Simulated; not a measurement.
# GaSb3: two normal modes frozen in, part 2 of 3

Aim: map the energy of GaSb₃ (Fm-3m, No. 225; 4 atoms in the cell) over two coordinates, and find its wells, ridges and stiffness.

DFT PBE+D3(BJ), scalar-relativistic, plane waves, PAW.

## (4) The zero of the map

Contents of input.yaml:

```yaml
crystal:
  lattice:
    - [0.0, 3.648127828, 3.648127828]
    - [3.648127828, 0.0, 3.648127828]
    - [3.648127828, 3.648127828, 0.0]
  atoms:
    - { symbol: Ga, position: [0.0, 0.0, 0.0] }
    - { symbol: Sb, position: [0.25, 0.25, 0.25] }
    - { symbol: Sb, position: [0.75, 0.75, 0.75] }
    - { symbol: Sb, position: [0.5, 0.5, 0.5] }
basis:
  ecutwfc: 420
kpoints:
  mp_grid: { grid: [10, 10, 10] }
hamiltonian:
  xc: pbe
  pseudopotentials: { kind: paw, paw: { folder: soft_1 } }
  dispersion: d3bj
scf:
  occupations: { method: gaussian, width: 0.15 }
output:
  forces: true
  stress: true
  eigenvalues: true
  write_density: true
  write_potential: true
  elf: true
  volumetric_format: npy
```

Launch:

```bash
dft run input.yaml --threads 2 --pin off --max-ram 4096MiB --backend cpu --events-out ev --progress --plain --runs-dir out
```

The log of the run, shortened:

```text
Warning: RAYON_NUM_THREADS=2 ignored (pool sized by the plan → 2); use --threads N
[...]
Pseudopotentials: kind: paw
Pseudopotential: Ga, paw, valence charge 13, recommended cutoff 420 eV (normal), <dir>
Pseudopotential: Sb, paw, valence charge 15, recommended cutoff 420 eV (normal), <dir>
Functional definition: PBE
[...]
Crystal: 4 atoms, lattice volume = 97.105 Å³
[...]
--- Forces (eV/Å), atoms counted from 1 ---
  atom   1  Ga    -0.00000000     0.00000000    -0.00000000
  atom   2  Sb    -0.00000000     0.00000000     0.00000000
  atom   3  Sb     0.00000000     0.00000000    -0.00000000
  atom   4  Sb     0.00000000    -0.00000000     0.00000000
[...]
--- Stress (GPa, compression-positive) ---
        0.023360      -0.000000       0.000000
        0.000000       0.023360      -0.000000
       -0.000000       0.000000       0.023360
  P = ⅓ Tr σ = 0.0234 GPa (0.234 kbar)
--- Band table (eV; the first three rows and the last of 47) ---
[...]
```

It took 12 s on 2 threads of Arm Neoverse N1, shared host; peak memory 0.43 GiB.

The maps below are laid out on this run's own conventional cell (a, b, c = 7.296, 7.296, 7.296 Å).

Density in a lattice plane of the grid's cell (edges 7.30 and 7.30 Å, at 0.000 of the third edge), which holds Ga and Sb.

Values in e/Å³, 12 rows by 12 columns:
```
 1.89  0.52  0.14  0.09  0.20  0.90  3.62  0.91  0.20  0.09  0.14  0.49
 0.17  0.14  0.10  0.10  0.13  0.20  0.27  0.20  0.13  0.10  0.11  0.14
 0.09  0.09  0.10  0.11  0.10  0.09  0.09  0.09  0.10  0.12  0.10  0.09
 0.27  0.20  0.13  0.10  0.10  0.14  0.17  0.14  0.11  0.10  0.13  0.20
 3.62  0.90  0.20  0.09  0.14  0.52  1.89  0.49  0.14  0.09  0.20  0.91
15.69  3.62  0.27  0.09  0.17  1.89 50.47  1.89  0.17  0.09  0.27  3.62
 3.62  0.91  0.20  0.09  0.14  0.49  1.89  0.52  0.14  0.09  0.20  0.90
 0.27  0.20  0.13  0.10  0.11  0.14  0.17  0.14  0.10  0.10  0.13  0.20
 0.09  0.09  0.10  0.12  0.10  0.09  0.09  0.09  0.10  0.11  0.10  0.09
 0.17  0.14  0.11  0.10  0.13  0.20  0.27  0.20  0.13  0.10  0.10  0.14
 1.89  0.49  0.14  0.09  0.20  0.91  3.62  0.90  0.20  0.09  0.14  0.52
50.47  1.89  0.17  0.09  0.27  3.62 15.69  3.62  0.27  0.09  0.17  1.89
```
Columns run along the first of these edges and rows up along the second, over one cell in 12 and 12 even steps from the bottom left corner. Atoms in the plane (fractional): Ga at (0.00, 0.00), Ga at (0.50, 0.50), Sb at (0.00, 0.50), Sb at (0.50, 0.00).

ELF in the same plane.

Values, 12 rows by 12 columns:
```
0.18 0.31 0.29 0.14 0.41 0.38 0.20 0.38 0.41 0.14 0.29 0.31
0.29 0.29 0.20 0.16 0.24 0.41 0.42 0.41 0.24 0.16 0.20 0.29
0.13 0.14 0.16 0.17 0.16 0.14 0.13 0.14 0.16 0.17 0.16 0.14
0.42 0.41 0.24 0.16 0.20 0.29 0.29 0.29 0.20 0.16 0.24 0.41
0.20 0.38 0.41 0.14 0.29 0.31 0.18 0.31 0.29 0.14 0.41 0.38
0.15 0.20 0.42 0.13 0.29 0.18 0.44 0.18 0.29 0.13 0.42 0.20
0.20 0.38 0.41 0.14 0.29 0.31 0.18 0.31 0.29 0.14 0.41 0.38
0.42 0.41 0.24 0.16 0.20 0.29 0.29 0.29 0.20 0.16 0.24 0.41
0.13 0.14 0.16 0.17 0.16 0.14 0.13 0.14 0.16 0.17 0.16 0.14
0.29 0.29 0.20 0.16 0.24 0.41 0.42 0.41 0.24 0.16 0.20 0.29
0.18 0.31 0.29 0.14 0.41 0.38 0.20 0.38 0.41 0.14 0.29 0.31
0.44 0.18 0.29 0.13 0.42 0.20 0.15 0.20 0.42 0.13 0.29 0.18
```
Columns run along the first of these edges and rows up along the second, over one cell in 12 and 12 even steps from the bottom left corner. Atoms in the plane (fractional): Ga at (0.00, 0.00), Ga at (0.50, 0.50), Sb at (0.00, 0.50), Sb at (0.50, 0.00).

Both are smooth fields of the valence electrons: close to the nuclei they are not physical.

Maxima of ELF outside the ion cores: 0.48 on the Sb–Ga line, 1.3 Å from Sb; 0.48 on the Sb–Sb line, 1.3 Å from Sb; 0.46 beside Sb, off the lines to its neighbours, 1.3 Å from Sb.

## (5) Zone-centre phonons by finite displacements

Edit input.yaml of step 4 so:

```diff
@@ -21,8 +21,8 @@
 output:
-  forces: true
-  stress: true
   eigenvalues: true
-  write_density: true
-  write_potential: true
-  elf: true
-  volumetric_format: npy
+phonons:
+  method: fd
+  supercell: [1, 1, 1]
+  amplitude: 0.02
+  eigenvectors: true
+  dielectric: false
```

Launch:

```bash
dft run input.yaml --threads 2 --pin off --max-ram 4096MiB --backend cpu --events-out ev --progress --plain --runs-dir out
```

The log of the run, shortened:

```text
Warning: RAYON_NUM_THREADS=2 ignored (pool sized by the plan → 2); use --threads N
[...]
Pseudopotentials: kind: paw
Pseudopotential: Ga, paw, valence charge 13, recommended cutoff 420 eV (normal), <dir>
Pseudopotential: Sb, paw, valence charge 15, recommended cutoff 420 eV (normal), <dir>
Functional definition: PBE
[...]
Crystal: 4 atoms, lattice volume = 97.105 Å³
[...]
  largest component of a force at the reference: 1.0e-17 eV/Å
  ASR residual per site (eV/Å²): 2.57e-4 1.46e-4 1.46e-4 6.37e-4
  Γ frequencies (cm⁻¹): 0.00 0.00 0.00 85.48 85.48 85.48 87.18 87.18 87.18 91.64 91.64 91.64
  density of states and harmonic sums: on the 15×15×15 q-mesh, interpolated from the force constants of a 1×1×1 supercell (no non-analytic term)
  largest difference from the sums on the solved wave vectors: F 7.18e-1 eV, S 9.76e-4 and C_V 2.58e-4 eV/K
[...]
```

It took 1.9 min on 2 threads of Arm Neoverse N1, shared host; peak memory 0.7 GiB.

Wavenumbers in cm⁻¹, from the file of eigenvectors (i: imaginary; no LO–TO term): 1: 0, 2: 0, 3: 0, 4: 85, 5: 85, 6: 85, 7: 87, 8: 87, 9: 87, 10: 92, 11: 92, 12: 92. Three modes near zero are the rigid translations.

## (6) Setting up the map

The energy is mapped over two normal modes frozen in (zone-centre modes of the cell shown).

First coordinate, amplitude of mode 4 (85 cm⁻¹), largest displacement: 7 values from −0.135 Å. Second coordinate, amplitude of mode 7 (87 cm⁻¹), largest displacement: 7 values from −0.408 Å.

Nothing else is relaxed (the cell and all other modes fixed). Energies count from the relaxed high-symmetry cell. Points are written as (first, second).

The patterns, per unit of each coordinate (Å):

```
atom      x1     y1     z1      x2     y2     z2
 Ga1   0.000  0.000  0.000   1.000  0.000  0.000
 Sb2   1.000  0.000  0.000  -0.442  0.000  0.000
 Sb3  -1.000  0.000  0.000  -0.442  0.000  0.000
 Sb4   0.000  0.000  0.000   0.312  0.000  0.000
```

Of the runs on the grid, 8 are shown in the steps below; the others differ only in the two coordinates.

## (7) Grid point (−0.135 Å, −0.136 Å)

Contents of input.yaml:

```yaml
crystal:
  lattice:
    - [0.0, 3.648127828, 3.648127828]
    - [3.648127828, 0.0, 3.648127828]
    - [3.648127828, 3.648127828, 0.0]
  atoms:
    - { symbol: Ga, position: [0.0186396977, -0.0186396977, -0.0186396977] }
    - { symbol: Sb, position: [0.2602609861, 0.2397390139, 0.2397390139] }
    - { symbol: Sb, position: [0.7232557038, 0.7767442962, 0.7767442962] }
    - { symbol: Sb, position: [0.5058097257, 0.4941902743, 0.4941902743] }
basis:
  ecutwfc: 420
kpoints:
  mp_grid: { grid: [10, 10, 10] }
hamiltonian:
  xc: pbe
  pseudopotentials: { kind: paw, paw: { folder: soft_1 } }
  dispersion: d3bj
scf:
  occupations: { method: gaussian, width: 0.15 }
output:
  forces: true
  stress: true
  eigenvalues: true
```

Launch:

```bash
dft run input.yaml --threads 2 --pin off --max-ram 4096MiB --backend cpu --events-out ev --progress --plain --runs-dir out
```

The log of the run, shortened:

```text
Warning: RAYON_NUM_THREADS=2 ignored (pool sized by the plan → 2); use --threads N
[...]
Pseudopotentials: kind: paw
Pseudopotential: Ga, paw, valence charge 13, recommended cutoff 420 eV (normal), <dir>
Pseudopotential: Sb, paw, valence charge 15, recommended cutoff 420 eV (normal), <dir>
Functional definition: PBE
[...]
Crystal: 4 atoms, lattice volume = 97.105 Å³
[...]
--- Forces (eV/Å), atoms counted from 1 ---
  atom   1  Ga     0.24086360     0.00000000     0.00000000
  atom   2  Sb     0.28939334     0.00000000    -0.00000000
  atom   3  Sb    -0.67810485    -0.00000000     0.00000000
  atom   4  Sb     0.14783035     0.00000000    -0.00000000
[...]
--- Stress (GPa, compression-positive) ---
        0.909289       0.000000      -0.000000
        0.000000       1.022325      -0.838821
       -0.000000      -0.838821       1.022325
  P = ⅓ Tr σ = 0.9846 GPa (9.846 kbar)
--- Band table (eV; the first three rows and the last of 171) ---
[...]
```

Wall time 53 s (2 threads of Arm Neoverse N1, shared host); peak memory 0.63 GiB.

That is 95 meV from the zero.

## (8) Changing settings: mixing.algorithm msr1, mixing.beta 0.7

Edit input.yaml of step 7 so:

```diff
@@ -20,5 +20,6 @@
   occupations: { method: gaussian, width: 0.15 }
+  mixing: { algorithm: msr1, beta: 0.7 }
 output:
   forces: true
+  eigenvalues: true
   stress: true
-  eigenvalues: true
```

Launch:

```bash
dft run input.yaml --threads 2 --pin off --max-ram 4096MiB --backend cpu --events-out ev --progress --plain --runs-dir out
```

The log of the run, shortened:

```text
Warning: RAYON_NUM_THREADS=2 ignored (pool sized by the plan → 2); use --threads N
[...]
Pseudopotentials: kind: paw
Pseudopotential: Ga, paw, valence charge 13, recommended cutoff 420 eV (normal), <dir>
Pseudopotential: Sb, paw, valence charge 15, recommended cutoff 420 eV (normal), <dir>
Functional definition: PBE
[...]
Crystal: 4 atoms, lattice volume = 97.105 Å³
[...]
--- Forces (eV/Å), atoms counted from 1 ---
  atom   1  Ga     0.24087125     0.00000000    -0.00000000
  atom   2  Sb     0.28939573     0.00000000    -0.00000000
  atom   3  Sb    -0.67811032    -0.00000000     0.00000000
  atom   4  Sb     0.14783084     0.00000000    -0.00000000
[...]
--- Stress (GPa, compression-positive) ---
        0.909279       0.000000      -0.000000
        0.000000       1.022318      -0.838808
       -0.000000      -0.838808       1.022318
  P = ⅓ Tr σ = 0.9846 GPa (9.846 kbar)
--- Band table (eV; the first three rows and the last of 171) ---
[...]
```

Wall time 50 s (2 threads of Arm Neoverse N1, shared host); peak memory 0.63 GiB.

| run | ending | energy change | pressure (GPa) | gap (eV) | force (eV/Å) | cycles | time |
| --- | --- | --- | --- | --- | --- | --- | --- |
| step 7 | converged | 0 | 1.0 | 0.00 | 0.68 | 8 | 53 s |
| variant | converged | 0.0 meV/atom | 1.0 | 0.00 | 0.68 | 8 | 50 s |

Energy and cycle count are those of the reference, so the change (mixing) left the result and the number of cycles as they were.

## (9) Grid point (−0.045 Å, −0.408 Å)

Contents of input.yaml:

```yaml
crystal:
  lattice:
    - [0.0, 3.648127828, 3.648127828]
    - [3.648127828, 0.0, 3.648127828]
    - [3.648127828, 3.648127828, 0.0]
  atoms:
    - { symbol: Ga, position: [0.0559190932, -0.0559190932, -0.0559190932] }
    - { symbol: Sb, position: [0.2314425819, 0.2685574181, 0.2685574181] }
    - { symbol: Sb, position: [0.7191074878, 0.7808925122, 0.7808925122] }
    - { symbol: Sb, position: [0.517429177, 0.482570823, 0.482570823] }
basis:
  ecutwfc: 420
kpoints:
  mp_grid: { grid: [10, 10, 10] }
hamiltonian:
  xc: pbe
  pseudopotentials: { kind: paw, paw: { folder: soft_1 } }
  dispersion: d3bj
scf:
  occupations: { method: gaussian, width: 0.15 }
output:
  forces: true
  stress: true
  eigenvalues: true
```

Launch:

```bash
dft run input.yaml --threads 2 --pin off --max-ram 4096MiB --backend cpu --events-out ev --progress --plain --runs-dir out
```

The log of the run, shortened:

```text
Warning: RAYON_NUM_THREADS=2 ignored (pool sized by the plan → 2); use --threads N
[...]
Pseudopotentials: kind: paw
Pseudopotential: Ga, paw, valence charge 13, recommended cutoff 420 eV (normal), <dir>
Pseudopotential: Sb, paw, valence charge 15, recommended cutoff 420 eV (normal), <dir>
Functional definition: PBE
[...]
Crystal: 4 atoms, lattice volume = 97.105 Å³
[...]
--- Forces (eV/Å), atoms counted from 1 ---
  atom   1  Ga     0.61871522     0.00000000    -0.00000000
  atom   2  Sb    -0.35996548     0.00000000    -0.00000000
  atom   3  Sb    -0.63271389    -0.00000000     0.00000000
  atom   4  Sb     0.37395755     0.00000000    -0.00000000
[...]
--- Stress (GPa, compression-positive) ---
        1.019017       0.000000      -0.000000
        0.000000       4.506557      -0.242153
       -0.000000      -0.242153       4.506557
  P = ⅓ Tr σ = 3.3440 GPa (33.440 kbar)
--- Band table (eV; the first three rows and the last of 171) ---
[...]
```

It took 54 s on 2 threads of Arm Neoverse N1, shared host; peak memory 0.64 GiB.

Energy on the map's scale: 265 meV.

## (10) Grid point (−0.135 Å, −0.408 Å)

Edit input.yaml of step 9 so:

```diff
@@ -7,4 +7,4 @@
     - { symbol: Ga, position: [0.0559190932, -0.0559190932, -0.0559190932] }
-    - { symbol: Sb, position: [0.2314425819, 0.2685574181, 0.2685574181] }
-    - { symbol: Sb, position: [0.7191074878, 0.7808925122, 0.7808925122] }
+    - { symbol: Sb, position: [0.2437776759, 0.2562223241, 0.2562223241] }
+    - { symbol: Sb, position: [0.7067723937, 0.7932276063, 0.7932276063] }
     - { symbol: Sb, position: [0.517429177, 0.482570823, 0.482570823] }
```

Launch:

```bash
dft run input.yaml --threads 2 --pin off --max-ram 4096MiB --backend cpu --events-out ev --progress --plain --runs-dir out
```

The log of the run, shortened:

```text
[...]
SCF converged after 9 iterations
Free energy (F): -23237.515919 eV
[...]
E sigma→0 (E₀):  -23237.506433 eV
Entropy (-TS):   -0.018973 eV (-4.743 meV/atom)
Fermi energy:    11.884837 eV
[...]
--- Forces (eV/Å), atoms counted from 1 ---
  atom   1  Ga     0.57880133     0.00000000    -0.00000000
  atom   2  Sb    -0.02071991     0.00000000    -0.00000000
  atom   3  Sb    -0.94143762    -0.00000000     0.00000000
  atom   4  Sb     0.38335045     0.00000000    -0.00000000
[...]
--- Stress (GPa, compression-positive) ---
        1.401857       0.000000      -0.000000
        0.000000       5.019694      -0.777121
       -0.000000      -0.777121       5.019694
  P = ⅓ Tr σ = 3.8137 GPa (38.137 kbar)
--- Band table (eV; the first three rows and the last of 171) ---
[...]
```

Wall time 54 s (2 threads of Arm Neoverse N1, shared host); peak memory 0.63 GiB.

Energy on the map's scale: 318 meV.

## (11) Changed: ecutwfc 500 eV, xc_grid 3, mp_grid.grid [15, 15, 15]

Edit input.yaml of step 10 so:

```diff
@@ -11,5 +11,6 @@
 basis:
-  ecutwfc: 420
+  ecutwfc: "500 eV"
+  xc_grid: 3
 kpoints:
-  mp_grid: { grid: [10, 10, 10] }
+  mp_grid: { grid: [15, 15, 15] }
 hamiltonian:
@@ -22,3 +23,3 @@
   forces: true
+  eigenvalues: true
   stress: true
-  eigenvalues: true
```

Launch:

```bash
dft run input.yaml --threads 2 --pin off --max-ram 4096MiB --backend cpu --events-out ev --progress --plain --runs-dir out
```

The log of the run, shortened:

```text
Warning: RAYON_NUM_THREADS=2 ignored (pool sized by the plan → 2); use --threads N
[...]
Pseudopotentials: kind: paw
Pseudopotential: Ga, paw, valence charge 13, recommended cutoff 420 eV (normal), <dir>
Pseudopotential: Sb, paw, valence charge 15, recommended cutoff 420 eV (normal), <dir>
Functional definition: PBE
[...]
Crystal: 4 atoms, lattice volume = 97.105 Å³
[...]
--- Forces (eV/Å), atoms counted from 1 ---
  atom   1  Ga     0.55096717     0.00000000    -0.00000000
  atom   2  Sb     0.04514785     0.00000000    -0.00000000
  atom   3  Sb    -0.93710846    -0.00000000     0.00000000
  atom   4  Sb     0.34098450     0.00000000    -0.00000000
[...]
--- Stress (GPa, compression-positive) ---
        1.329779       0.000000      -0.000000
        0.000000       5.146213      -1.385006
       -0.000000      -1.385006       5.146213
  P = ⅓ Tr σ = 3.8741 GPa (38.741 kbar)
--- Band table (eV; the first three rows and the last of 512) ---
[...]
```

It took 3.2 min on 2 threads of Arm Neoverse N1, shared host; peak memory 1.6 GiB.

| run | ending | energy change | pressure (GPa) | gap (eV) | force (eV/Å) | cycles | time |
| --- | --- | --- | --- | --- | --- | --- | --- |
| step 10 | converged | 0 | 3.8 | 0.00 | 0.94 | 9 | 54 s |
| variant | converged | +5.7 meV/atom | 3.9 | 0.00 | 0.94 | 9 | 3.2 min |

Changing the cutoff, numerical grids and k-point mesh moves the energy by +5.7 meV/atom. More than one kind of setting changed, and this run alone doesn't tell their shares apart. Cost: 3.2 min against 54 s.

## (12) Point (−0.045 Å, −0.272 Å)

Contents of input.yaml:

```yaml
crystal:
  lattice:
    - [0.0, 3.648127828, 3.648127828]
    - [3.648127828, 0.0, 3.648127828]
    - [3.648127828, 3.648127828, 0.0]
  atoms:
    - { symbol: Ga, position: [0.0372793955, -0.0372793955, -0.0372793955] }
    - { symbol: Sb, position: [0.2396842369, 0.2603157631, 0.2603157631] }
    - { symbol: Sb, position: [0.7273491428, 0.7726508572, 0.7726508572] }
    - { symbol: Sb, position: [0.5116194513, 0.4883805487, 0.4883805487] }
basis:
  ecutwfc: 420
kpoints:
  mp_grid: { grid: [10, 10, 10] }
hamiltonian:
  xc: pbe
  pseudopotentials: { kind: paw, paw: { folder: soft_1 } }
  dispersion: d3bj
scf:
  occupations: { method: gaussian, width: 0.15 }
output:
  forces: true
  stress: true
  eigenvalues: true
```

Launch:

```bash
dft run input.yaml --threads 2 --pin off --max-ram 4096MiB --backend cpu --events-out ev --progress --plain --runs-dir out
```

The log of the run, shortened:

```text
[...]
SCF converged after 8 iterations
Free energy (F): -23237.707794 eV
[...]
E sigma→0 (E₀):  -23237.698596 eV
Entropy (-TS):   -0.018396 eV (-4.599 meV/atom)
Fermi energy:    11.892699 eV
[...]
--- Forces (eV/Å), atoms counted from 1 ---
  atom   1  Ga     0.44236547     0.00000000    -0.00000000
  atom   2  Sb    -0.19029494     0.00000000    -0.00000000
  atom   3  Sb    -0.49464193    -0.00000000     0.00000000
  atom   4  Sb     0.24255093     0.00000000    -0.00000000
[...]
--- Stress (GPa, compression-positive) ---
        0.680400       0.000000      -0.000000
        0.000000       2.089832      -0.292313
       -0.000000      -0.292313       2.089832
  P = ⅓ Tr σ = 1.6200 GPa (16.200 kbar)
--- Band table (eV; the first three rows and the last of 171) ---
[...]
```

Wall time 52 s (2 threads of Arm Neoverse N1, shared host); peak memory 0.64 GiB.

Energy on the map's scale: 126 meV.

## (13) Grid point (−0.045 Å, 0.000 Å)

Contents of input.yaml:

```yaml
crystal:
  lattice:
    - [0.0, 3.648127828, 3.648127828]
    - [3.648127828, 0.0, 3.648127828]
    - [3.648127828, 3.648127828, 0.0]
  atoms:
    - { symbol: Ga, position: [0.0, 0.0, 0.0] }
    - { symbol: Sb, position: [0.256167547, 0.243832453, 0.243832453] }
    - { symbol: Sb, position: [0.743832453, 0.756167547, 0.756167547] }
    - { symbol: Sb, position: [0.5, 0.5, 0.5] }
basis:
  ecutwfc: 420
kpoints:
  mp_grid: { grid: [10, 10, 10] }
hamiltonian:
  xc: pbe
  pseudopotentials: { kind: paw, paw: { folder: soft_1 } }
  dispersion: d3bj
scf:
  occupations: { method: gaussian, width: 0.15 }
output:
  forces: true
  stress: true
  eigenvalues: true
```

Launch:

```bash
dft run input.yaml --threads 2 --pin off --max-ram 4096MiB --backend cpu --events-out ev --progress --plain --runs-dir out
```

The log of the run, shortened:

```text
[...]
SCF converged after 8 iterations
Free energy (F): -23237.827135 eV
[...]
E sigma→0 (E₀):  -23237.816447 eV
Entropy (-TS):   -0.021377 eV (-5.344 meV/atom)
Fermi energy:    11.888220 eV
[...]
--- Forces (eV/Å), atoms counted from 1 ---
  atom   1  Ga     0.00000000    -0.00000000     0.00000000
  atom   2  Sb     0.14902768     0.00000000    -0.00000000
  atom   3  Sb    -0.14902768    -0.00000000     0.00000000
  atom   4  Sb     0.00000000     0.00000000     0.00000000
[...]
--- Stress (GPa, compression-positive) ---
        0.098128       0.000000      -0.000000
        0.000000       0.074518      -0.321748
       -0.000000      -0.321748       0.074518
  P = ⅓ Tr σ = 0.0824 GPa (0.824 kbar)
--- Band table (eV; the first three rows and the last of 171) ---
[...]
```

It took 34 s on 2 threads of Arm Neoverse N1, shared host; peak memory 0.64 GiB.

Energy on the map's scale: 7 meV.

## (14) Grid point (−0.090 Å, −0.408 Å)

Contents of input.yaml:

```yaml
crystal:
  lattice:
    - [0.0, 3.648127828, 3.648127828]
    - [3.648127828, 0.0, 3.648127828]
    - [3.648127828, 3.648127828, 0.0]
  atoms:
    - { symbol: Ga, position: [0.0559190932, -0.0559190932, -0.0559190932] }
    - { symbol: Sb, position: [0.2376101289, 0.2623898711, 0.2623898711] }
    - { symbol: Sb, position: [0.7129399407, 0.7870600593, 0.7870600593] }
    - { symbol: Sb, position: [0.517429177, 0.482570823, 0.482570823] }
basis:
  ecutwfc: 420
kpoints:
  mp_grid: { grid: [10, 10, 10] }
hamiltonian:
  xc: pbe
  pseudopotentials: { kind: paw, paw: { folder: soft_1 } }
  dispersion: d3bj
scf:
  occupations: { method: gaussian, width: 0.15 }
output:
  forces: true
  stress: true
  eigenvalues: true
```

Launch:

```bash
dft run input.yaml --threads 2 --pin off --max-ram 4096MiB --backend cpu --events-out ev --progress --plain --runs-dir out
```

The log of the run, shortened:

```text
[...]
SCF converged after 9 iterations
Free energy (F): -23237.549486 eV
[...]
E sigma→0 (E₀):  -23237.539055 eV
Entropy (-TS):   -0.020863 eV (-5.216 meV/atom)
Fermi energy:    11.871270 eV
[...]
--- Forces (eV/Å), atoms counted from 1 ---
  atom   1  Ga     0.60331734     0.00000000    -0.00000000
  atom   2  Sb    -0.20132831     0.00000000    -0.00000000
  atom   3  Sb    -0.77973669    -0.00000000     0.00000000
  atom   4  Sb     0.37774113     0.00000000    -0.00000000
[...]
--- Stress (GPa, compression-positive) ---
        1.169206       0.000000      -0.000000
        0.000000       4.695338      -0.501712
       -0.000000      -0.501712       4.695338
  P = ⅓ Tr σ = 3.5200 GPa (35.200 kbar)
--- Band table (eV; the first three rows and the last of 171) ---
[...]
```

Wall time 57 s (2 threads of Arm Neoverse N1, shared host); peak memory 0.63 GiB.

That is 284 meV from the zero.

(Part 2 of 3 ends here.)
